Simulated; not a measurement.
# InH₂+ (triplet): correlated methods under varied settings at distance In1–H2 = 2.173 Å, part 2 of 2

Gaussian basis; the settings change from run to run. Earlier steps stand in the parts before.

**7. CASSCF(2,9)/def2-SVPD**

in.yaml

```yaml
crystal:
  periodic: [false, false, false]
  atoms:
    - {symbol: In, position_ang: [0.000000, -0.001037, -0.029054]}
    - {symbol: H, position_ang: [0.000000, 1.262408, 1.738893]}
    - {symbol: H, position_ang: [0.000000, -1.144330, 1.570764]}
basis:
  gaussian: {orbitals: def2-SVPD}
total_charge: 1
magnetization: {spin_polarized: false, initial_magnetization: 2}
correlation: {active_space: {window: {electrons: 2, orbitals: 9}}}
scf: {lower_state_search: light}
output: {forces: true}
```

Launch:

```sh
dft run in.yaml --threads 1 --pin off --events-out ev --progress --plain --max-ram 2393MiB
```

What it wrote:

```text
Functional definition: HF
  name "HF"
  cite "Fock, Z. Phys. 61, 126 (1930) doi:10.1007/BF01340294"
  parent pbe
  exchange = exact_x
  correlation = 0
584 factors; integrals over basis functions are off by at most 2.8e-4 eV
mean field evaluation 1: about -5169.6578 eV, gradient 5.0e0 eV
mean field evaluation 2: about -5169.6641 eV, gradient 5.0e0 eV
mean field evaluation 4: about -5170.0800 eV, gradient 9.0e-1 eV
mean field evaluation 8: about -5170.1128 eV, gradient 2.4e-1 eV
mean field evaluation 16: about -5167.2403 eV, gradient 1.1e1 eV
mean field -5170.11717855 eV, -189.9983018804 hartree, gradient 2.6e-6 eV, S^2 2.000000; 2 other end points of the search recorded, 0 dependent functions left out
reference -5170.11717855 eV, -189.9983018804 hartree; 12, 10 occupied and 36, 38 virtual orbitals, 584 factors
state -5170.14381106 eV, -189.9992806072 hartree
the calculation of the forces begins
Total energy: -5170.14381106 eV, -189.9992806072 hartree
Atom 0 at     0.000000    -0.001037    -0.029054 Å, force     0.000000    -0.259677    -0.190690 eV/Å
Atom 1 at     0.000000     1.262408     1.738893 Å, force     0.000000     0.188878     0.276394 eV/Å
Atom 2 at     0.000000    -1.144330     1.570764 Å, force    -0.000000     0.070798    -0.085703 eV/Å
Dipole moment:     0.000000     0.056261     0.135236 e Å
```

Wall time 8.5 s (1 thread of Arm Neoverse V2, shared host).

From the report: 81 determinants; active occupations 1.00, 1.00, 0.00, 0.00, 0.00, 0.00, 0.00, 0.00, 0.00.

**8. CASSCF(4,7)/def2-SVP**

in.yaml

```yaml
crystal:
  periodic: [false, false, false]
  atoms:
    - {symbol: In, position_ang: [0.000000, -0.001037, -0.029054]}
    - {symbol: H, position_ang: [0.000000, 1.262408, 1.738893]}
    - {symbol: H, position_ang: [0.000000, -1.144330, 1.570764]}
basis:
  gaussian: {orbitals: def2-SVP}
total_charge: 1
magnetization: {spin_polarized: false, initial_magnetization: 2}
correlation: {active_space: {window: {electrons: 4, orbitals: 7}, states: [{multiplicity: 3, weights: [1, 1, 1, 1]}]}}
output: {forces: true}
```

The command is unchanged.

What it wrote:

```text
Functional definition: HF
  name "HF"
  cite "Fock, Z. Phys. 61, 126 (1930) doi:10.1007/BF01340294"
  parent pbe
  exchange = exact_x
  correlation = 0
776 factors; integrals over basis functions are off by at most 1.8e-7 eV
mean field evaluation 1: about -5169.6429 eV, gradient 5.0e0 eV
mean field evaluation 2: about -5169.6638 eV, gradient 4.9e0 eV
mean field evaluation 4: about -5170.0557 eV, gradient 8.7e-1 eV
mean field evaluation 8: about -5170.0878 eV, gradient 2.3e-1 eV
mean field evaluation 16: about -5167.1932 eV, gradient 1.1e1 eV
mean field -5170.09194016 eV, -189.9973743867 hartree, gradient 3.2e-6 eV, S^2 2.000000; 2 other end points of the search recorded, 0 dependent functions left out
reference -5170.09194016 eV, -189.9973743867 hartree; 12, 10 occupied and 24, 26 virtual orbitals, 776 factors
state -5171.22612740 eV, -190.0390549990 hartree
state -5167.40170124 eV, -189.8985099300 hartree
state -5167.31570885 eV, -189.8953497678 hartree
state -5166.77258109 eV, -189.8753901910 hartree
the calculation of the forces begins
Total energy: -5168.17902965 eV, -189.9270762219 hartree
Atom 0 at     0.000000    -0.001037    -0.029054 Å, force     0.000000     0.273247    -0.625925 eV/Å
Atom 1 at     0.000000     1.262408     1.738893 Å, force     0.000000     0.299749     0.136644 eV/Å
Atom 2 at     0.000000    -1.144330     1.570764 Å, force    -0.000000    -0.572996     0.489281 eV/Å
Dipole moment:     0.000000    -0.003000     0.170822 e Å
```

Wall time 3.5 s (1 thread of Arm Neoverse V2, shared host).

From the report: 441 determinants; active occupations (of the averaged states) 1.52, 1.12, 0.89, 0.26, 0.15, 0.06, 0.00.

**9. CCSDT(Q)/B on UHF/def2-mTZVP**

in.yaml

```yaml
crystal:
  periodic: [false, false, false]
  atoms:
    - {symbol: In, position_ang: [0.000000, -0.001037, -0.029054]}
    - {symbol: H, position_ang: [0.000000, 1.262408, 1.738893]}
    - {symbol: H, position_ang: [0.000000, -1.144330, 1.570764]}
basis:
  gaussian: {orbitals: def2-mTZVP, point_charges: [{charge: 1.00, position_ang: [4.295, -0.493, 0.881]}]}
total_charge: 1
magnetization: {spin_polarized: true, initial_magnetization: 2}
correlation: {method: ccsdt_q_b, electrons: outside_noble_gas}
```

Launched as before.

What it wrote:

```text
Functional definition: HF
  name "HF"
  cite "Fock, Z. Phys. 61, 126 (1930) doi:10.1007/BF01340294"
  parent pbe
  exchange = exact_x
  correlation = 0
876 factors; integrals over basis functions are off by at most 1.6e-7 eV
mean field evaluation 1: about -5166.5960 eV, gradient 6.1e0 eV
mean field evaluation 2: about -5166.6193 eV, gradient 6.1e0 eV
mean field evaluation 4: about -5167.3456 eV, gradient 1.1e0 eV
mean field evaluation 8: about -5167.3808 eV, gradient 2.1e-3 eV
mean field evaluation 16: about -5167.3157 eV, gradient 1.1e0 eV
mean field -5167.38084766 eV, -189.8977435751 hartree, gradient 1.5e-6 eV, S^2 2.073185; 0 other end points of the search recorded, 0 dependent functions left out
9 core orbitals not correlated: weight in the atoms' cores, before any rotation towards them, 0.998 or more for the frozen orbitals, at most 0.002 for the correlated occupied ones
reference -5167.38084766 eV, -189.8977435751 hartree; 3, 1 occupied and 30, 32 virtual orbitals, 876 factors
second order -0.62212545 eV of doubles, -0.00000000 eV of singles
cycle   1  -0.81940162 eV  change   -2.0e-1 eV  update   5.6e-2
cycle   2  -1.01028348 eV  change   -1.9e-1 eV  update   3.3e-2
cycle   3  -1.03367698 eV  change   -2.3e-2 eV  update   1.1e-2
cycle   4  -1.04639740 eV  change   -1.3e-2 eV  update   4.8e-3
cycle   5  -1.04557985 eV  change    8.2e-4 eV  update   2.0e-3
cycle   6  -1.04658325 eV  change   -1.0e-3 eV  update   8.6e-4
cycle   7  -1.04700699 eV  change   -4.2e-4 eV  update   3.0e-4
cycle   8  -1.04667347 eV  change    3.3e-4 eV  update   1.3e-4
cycle   9  -1.04680132 eV  change   -1.3e-4 eV  update   6.5e-5
cycle  10  -1.04681055 eV  change   -9.2e-6 eV  update   2.9e-5
cycle  11  -1.04681031 eV  change    2.4e-7 eV  update   9.0e-6
cycle  12  -1.04680728 eV  change    3.0e-6 eV  update   2.9e-6
cycle  13  -1.04680822 eV  change   -9.3e-7 eV  update   1.3e-6
cycle  14  -1.04680803 eV  change    1.9e-7 eV  update   6.1e-7
cycle  15  -1.04680795 eV  change    8.2e-8 eV  update   2.5e-7
perturbative correction -0.00006625 eV, -0.0000024346 hartree
Total energy: -5168.42772186 eV, -189.9362154922 hartree
```

Wall time 3.2 s (1 thread of Arm Neoverse V2, shared host).

From the report: ⟨S²⟩ of the determinant 2.073 (pure triplet: 2.00); correlation -1.0469 eV; T1 0.028; largest double amplitude 0.09.

**10. MRCISD+Q(relaxed)(2,6)/def2-SVP**

in.yaml

```yaml
crystal:
  periodic: [false, false, false]
  atoms:
    - {symbol: In, position_ang: [0.000000, -0.001037, -0.029054]}
    - {symbol: H, position_ang: [0.000000, 1.262408, 1.738893]}
    - {symbol: H, position_ang: [0.000000, -1.144330, 1.570764]}
basis:
  gaussian: {orbitals: def2-SVP}
total_charge: 1
magnetization: {spin_polarized: false, initial_magnetization: 2}
hamiltonian: {pseudopotentials: {relativity: none}}
correlation: {method: fic_mrcisd_q_relaxed, electrons: outside_noble_gas, active_space: {window: {electrons: 2, orbitals: 6}, states: [{multiplicity: 3, weights: [0.5, 1]}]}}
scf: {lower_state_search: full}
```

Launched as before.

What it wrote:

```text
Functional definition: HF
  name "HF"
  cite "Fock, Z. Phys. 61, 126 (1930) doi:10.1007/BF01340294"
  parent pbe
  exchange = exact_x
  correlation = 0
776 factors; integrals over basis functions are off by at most 1.8e-7 eV
mean field evaluation 1: about -5169.6429 eV, gradient 5.0e0 eV
mean field evaluation 2: about -5169.6638 eV, gradient 4.9e0 eV
mean field evaluation 4: about -5170.0557 eV, gradient 8.7e-1 eV
mean field evaluation 8: about -5170.0878 eV, gradient 2.3e-1 eV
mean field evaluation 16: about -5167.1932 eV, gradient 1.1e1 eV
mean field evaluation 32: about -5153.9292 eV, gradient 2.8e1 eV
mean field evaluation 64: about -5170.0919 eV, gradient 3.5e-5 eV
mean field evaluation 96: about -5170.0762 eV, gradient 2.7e-1 eV
mean field -5170.09194016 eV, -189.9973743867 hartree, gradient 3.2e-6 eV, S^2 2.000000; 6 other end points of the search recorded, 0 dependent functions left out
reference -5170.09194016 eV, -189.9973743867 hartree; 12, 10 occupied and 24, 26 virtual orbitals, 776 factors
state -5170.00492647 eV, -189.9941766926 hartree
state -5166.04042387 eV, -189.8484839094 hartree
contracted CI cycle   1: correlation 0.00000000 eV, 0.0000000000 hartree, residual 6.96e0 eV
contracted CI cycle   2: correlation -1.35124229 eV, -0.0496572382 hartree, residual 2.10e0 eV
contracted CI cycle   3: correlation -1.50780838 eV, -0.0554109360 hartree, residual 9.81e-1 eV
contracted CI cycle   4: correlation -1.54282571 eV, -0.0566977989 hartree, residual 5.04e-1 eV
contracted CI cycle   5: correlation -1.55164523 eV, -0.0570219104 hartree, residual 2.29e-1 eV
contracted CI cycle   6: correlation -1.55315717 eV, -0.0570774733 hartree, residual 9.58e-2 eV
contracted CI cycle   7: correlation -1.55337790 eV, -0.0570855849 hartree, residual 3.36e-2 eV
contracted CI cycle   8: correlation -1.55341150 eV, -0.0570868196 hartree, residual 1.60e-2 eV
contracted CI cycle   9: correlation -1.55341906 eV, -0.0570870975 hartree, residual 6.81e-3 eV
contracted CI cycle  10: correlation -1.55342043 eV, -0.0570871480 hartree, residual 2.59e-3 eV
contracted CI cycle  11: correlation -1.55342062 eV, -0.0570871548 hartree, residual 9.61e-4 eV
state -5170.00492647 eV, -189.9941766926 hartree; corrected -5171.74287895 eV, -190.0580452680 hartree
contracted CI cycle   1: correlation 0.00000000 eV, 0.0000000000 hartree, residual 6.65e0 eV
contracted CI cycle   2: correlation -1.41527208 eV, -0.0520102896 hartree, residual 2.50e0 eV
contracted CI cycle   3: correlation -1.67097528 eV, -0.0614072089 hartree, residual 1.39e0 eV
contracted CI cycle   4: correlation -1.73337598 eV, -0.0637003922 hartree, residual 6.22e-1 eV
contracted CI cycle   5: correlation -1.74486952 eV, -0.0641227722 hartree, residual 2.60e-1 eV
contracted CI cycle   6: correlation -1.74716433 eV, -0.0642071050 hartree, residual 1.46e-1 eV
contracted CI cycle   7: correlation -1.74803611 eV, -0.0642391422 hartree, residual 9.55e-2 eV
contracted CI cycle   8: correlation -1.74865275 eV, -0.0642618033 hartree, residual 7.99e-2 eV
contracted CI cycle   9: correlation -1.74891288 eV, -0.0642713629 hartree, residual 4.08e-2 eV
contracted CI cycle  10: correlation -1.74896479 eV, -0.0642732706 hartree, residual 1.73e-2 eV
contracted CI cycle  11: correlation -1.74897395 eV, -0.0642736071 hartree, residual 6.60e-3 eV
contracted CI cycle  12: correlation -1.74897531 eV, -0.0642736570 hartree, residual 2.50e-3 eV
contracted CI cycle  13: correlation -1.74897549 eV, -0.0642736637 hartree, residual 9.62e-4 eV
contracted CI cycle  14: correlation -1.74897551 eV, -0.0642736646 hartree, residual 3.47e-4 eV
contracted CI cycle  15: correlation -1.74897552 eV, -0.0642736647 hartree, residual 1.18e-4 eV
state -5166.04042387 eV, -189.8484839094 hartree; corrected -5168.08147785 eV, -189.9234912594 hartree
WARN: 1 active orbitals are nearly empty or full. The corrections depend on them more than the energy does, and are more stable in an active space without them
Total energy: -5169.30194488 eV, -189.9683425956 hartree
```

It took 3.7 s on 1 thread of Arm Neoverse V2, shared host.

From the report: 20 determinants; active occupations (of the averaged states) 1.00, 0.67, 0.33, 0.00, 0.00, 0.00. The report marks this result as in doubt.

**11. All runs side by side**

 † marks a result that the program doubts.

```csv
level,correlated,functions,energy (eV),time
"CASSCF(6,4)/def2-SVP (relativity set)",,36,-5170.0933,0.63 s
HF/def2-SVP (relativity set),,36,-5170.0922,0.3 s
BCCD(T) on ROHF/def2-SVP,all,36,-5172.7866,7 s
CCSD on UHF/def2-mTZVP,outside noble gas,42,-5171.5918,1.3 s
CCSD(T) on ROHF/def2-SVPD,all,48,-5172.9732,2.5 s
"CASSCF(2,9)/def2-SVPD",,48,-5170.1438,8.5 s
"CASSCF(4,7)/def2-SVP (mean of several states)",,36,-5168.1790,3.5 s
CCSDT(Q)/B on UHF/def2-mTZVP (beside a point charge),outside noble gas,42,-5168.4277,3.2 s
"MRCISD+Q(relaxed)(2,6)/def2-SVP (mean of several states) †",outside noble gas,36,-5169.3019,3.7 s
```

**12. Outcome**

The summary covers parts 1 to 2.

| quantity | value |
| --- | --- |
| runs | 9 |
| quickest | HF/def2-SVP (relativity set), 0.3 s |
| slowest | CASSCF(2,9)/def2-SVPD, 8.5 s |

**Reading.** Total energies in different bases, with other cores or another treatment of relativity can't be set against each other. CASSCF(2,9)/def2-SVPD took 28 times as long as HF/def2-SVP (relativity set); the jobs differ in more than the method.
